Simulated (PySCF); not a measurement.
# O3Si3: levels of theory, part 2 of 4

The task, for O3Si3: compare levels of theory; the runs are relaxation and vibrations and intensities.

PySCF 2.14.0; relaxation, pbe, def2-tzvp, and further levels as typed in the inputs. The steps go on from the part before.

## (3) Vibrations and intensities: vibrations and intensities, pbe, def2-tzvp

It takes the final geometry of step 2.

Input file run.py:

```python
from pyscf import gto, dft
from pyscf.hessian import thermo
import numpy as np
mol = gto.M(atom="mol.xyz", basis="def2-tzvp", verbose=4)
mf = dft.RKS(mol, xc="pbe").density_fit().run(conv_tol=1e-9)
mol.verbose = 0; x = mol.atom_coords(); n = x.size; h = np.zeros((n, n + 3))
def point(d):  # for finite differences of the forces
    m = mol.set_geom_(x + d.reshape(-1, 3), unit="Bohr", inplace=False); s = dft.RKS(m, xc="pbe").density_fit()
    s.grids.level = 4
    s.run(mf.make_rdm1(), conv_tol=1e-10); g = s.nuc_grad_method(); g.grid_response = True
    return np.append(g.kernel(), s.dip_moment(unit="AU", verbose=0))
for k in range(n): d = np.zeros(n); d[k] = 0.01; h[k] = (point(d) - point(-d)) / 0.02
H = (h[:, :n] + h[:, :n].T) / 2
f = thermo.harmonic_analysis(mol, H.reshape(mol.natm, 3, mol.natm, 3).transpose(0, 2, 1, 3))
print("harmonic vibrations: frequency (1/cm), infrared intensity (km/mol)")
for w, q in zip(f["freq_wavenumber"], f["norm_mode"]): t = q.ravel() @ h[:, n:]; print(f"  {w.real - w.imag:9.2f} {974.88 * t @ t:9.2f}")
```

Command:

```
$ python run.py
```

Output:

```text
[INPUT] num. atoms = 6
[INPUT] num. electrons = 66
[INPUT] charge = 0
[INPUT] spin (= nelec alpha-beta = 2S) = 0
[INPUT] symmetry False subgroup None
[INPUT] Mole.unit = angstrom
[INPUT] Symbol           X                Y                Z      unit          X                Y                Z       unit  Magmom
[INPUT]  1 Si     1.756416110000   0.001112850000  -0.017846250000 AA    3.319145408674   0.002102981718  -0.033724524851 Bohr   0.0
[INPUT]  2 O      0.690129130000   1.308529960000  -0.004090740000 AA    1.304155046284   2.472763250188  -0.007730378247 Bohr   0.0
[INPUT]  3 Si    -0.982082200000   1.542385250000   0.000422740000 AA   -1.855866389810   2.914685701069   0.000798862822 Bohr   0.0
[INPUT]  4 O     -1.581460060000  -0.034772550000   0.022231310000 AA   -2.988526390338  -0.065710596153   0.042011087290 Bohr   0.0
[INPUT]  5 Si    -0.947416960000  -1.599758880000   0.031814100000 AA   -1.790358580168  -3.023106148541   0.060119935900 Bohr   0.0
[INPUT]  6 O      0.717848090000  -1.330248060000  -0.002727140000 AA    1.356536289142  -2.513804511134  -0.005153547703 Bohr   0.0

nuclear repulsion = 401.458169587136
number of shells = 72
number of NR pGTOs = 327
number of NR cGTOs = 204
basis = def2-tzvp
ecp = {}

******** <class 'pyscf.df.df_jk.DFRKS'> ********
method = DFRKS
initial guess = minao
damping factor = 0
level_shift factor = 0
DIIS = <class 'pyscf.scf.diis.CDIIS'>
diis_start_cycle = 1
diis_space = 8
diis_damp = 0
SCF conv_tol = 1e-09
SCF conv_tol_grad = None
SCF max_cycles = 50
direct_scf = False
XC library pyscf.dft.libxc version 7.0.0
    S. Lehtola, C. Steigemann, M. J.T. Oliveira, and M. A.L. Marques.,  SoftwareX 7, 1–5 (2018)
XC functionals = pbe
    J. P. Perdew, K. Burke, and M. Ernzerhof.,  Phys. Rev. Lett. 77, 3865 (1996)
    J. P. Perdew, K. Burke, and M. Ernzerhof.,  Phys. Rev. Lett. 78, 1396 (1997)
    J. P. Perdew, K. Burke, and M. Ernzerhof.,  Phys. Rev. Lett. 77, 3865 (1996)
    J. P. Perdew, K. Burke, and M. Ernzerhof.,  Phys. Rev. Lett. 78, 1396 (1997)
radial grids:
    Treutler-Ahlrichs [JCP 102, 346 (1995); DOI:10.1063/1.469408] (M4) radial grids

becke partition: Becke, JCP 88, 2547 (1988); DOI:10.1063/1.454033
pruning grids: <function nwchem_prune at 0x798be7989bc0>
grids dens level: 3
symmetrized grids: False
atomic radii adjust function: <function treutler_atomic_radii_adjust at 0x798be798a8e0>
small_rho_cutoff = 0
Set gradient conv threshold to 3.16228e-05
Initial guess from minao.
tot grids = 99792
init E= -1094.33941456702
  HOMO = -0.250175666311849  LUMO = -0.114857292206659  gap/eV = 3.68220
cycle= 1 E= -1093.38231011497  delta_E= 0.957  |g|= 1.55  |ddm|= 2.33
  HOMO = -0.0601513446275559  LUMO = -0.0423249188213192  gap/eV = 0.48508
cycle= 2 E= -1089.82807818772  delta_E= 3.55  |g|= 4.11  |ddm|= 2.97
  HOMO = -0.232069485312304  LUMO = -0.125602129707042  gap/eV = 2.89712
cycle= 3 E= -1093.7796906813  delta_E= -3.95  |g|= 0.292  |ddm|= 2.63
  HOMO = -0.219301145506401  LUMO = -0.10240286219208  gap/eV = 3.18096
cycle= 4 E= -1093.80116812225  delta_E= -0.0215  |g|= 0.121  |ddm|= 0.489
  HOMO = -0.222747119926831  LUMO = -0.110132522425623  gap/eV = 3.06440
cycle= 5 E= -1093.8048940192  delta_E= -0.00373  |g|= 0.0219  |ddm|= 0.134
  HOMO = -0.222108481016913  LUMO = -0.109733884585415  gap/eV = 3.05787
cycle= 6 E= -1093.80499717121  delta_E= -0.000103  |g|= 0.00365  |ddm|= 0.018
  HOMO = -0.222284872985744  LUMO = -0.109793360069774  gap/eV = 3.06105
cycle= 7 E= -1093.80499620387  delta_E= 9.67e-07  |g|= 0.00436  |ddm|= 0.00401
  HOMO = -0.222347915736086  LUMO = -0.109817044681187  gap/eV = 3.06212
cycle= 8 E= -1093.80499981512  delta_E= -3.61e-06  |g|= 0.000178  |ddm|= 0.0022
  HOMO = -0.222346799929343  LUMO = -0.109820169643539  gap/eV = 3.06201
cycle= 9 E= -1093.80499982019  delta_E= -5.07e-09  |g|= 8.84e-05  |ddm|= 0.000277
  HOMO = -0.222346968448476  LUMO = -0.109819870881267  gap/eV = 3.06202
cycle= 10 E= -1093.80499982333  delta_E= -3.13e-09  |g|= 2.37e-05  |ddm|= 0.000154
  HOMO = -0.222347235961634  LUMO = -0.109819722961965  gap/eV = 3.06203
cycle= 11 E= -1093.80499982349  delta_E= -1.61e-10  |g|= 9.73e-06  |ddm|= 3.65e-05
  HOMO = -0.222347232563738  LUMO = -0.10981984930239  gap/eV = 3.06203
Extra cycle  E= -1093.8049998234  delta_E= 8.44e-11  |g|= 1.77e-05  |ddm|= 3.66e-05
converged SCF energy = -1093.8049998234
harmonic vibrations: frequency (1/cm), infrared intensity (km/mol)
      83.70      0.00
      84.05      0.00
     198.26      0.47
     289.98     15.28
     290.06     15.36
     492.89      0.00
     562.49      0.00
     599.14     20.11
     599.33     20.00
     715.12      0.00
     928.39    677.87
     928.69    677.95
```

Run time: 13 min. Hardware: 2 threads of Intel Xeon Platinum 8259CL at 2.50GHz (Skylake/Cascade Lake), shared host.

Harmonic frequencies from the force constants, with isotope-averaged masses (PySCF's default) and rigid motions projected out (i: imaginary):

```tsv
mode	cm⁻¹	IR (km/mol)
1	84	0.0
2	84	0.0
3	198	0.5
4	290	15.3
5	290	15.4
6	493	0.0
7	562	0.0
8	599	20.1
9	599	20.0
10	715	0.0
11	928	677.9
12	929	678.0
```

(Part 2 of 4 ends here.)
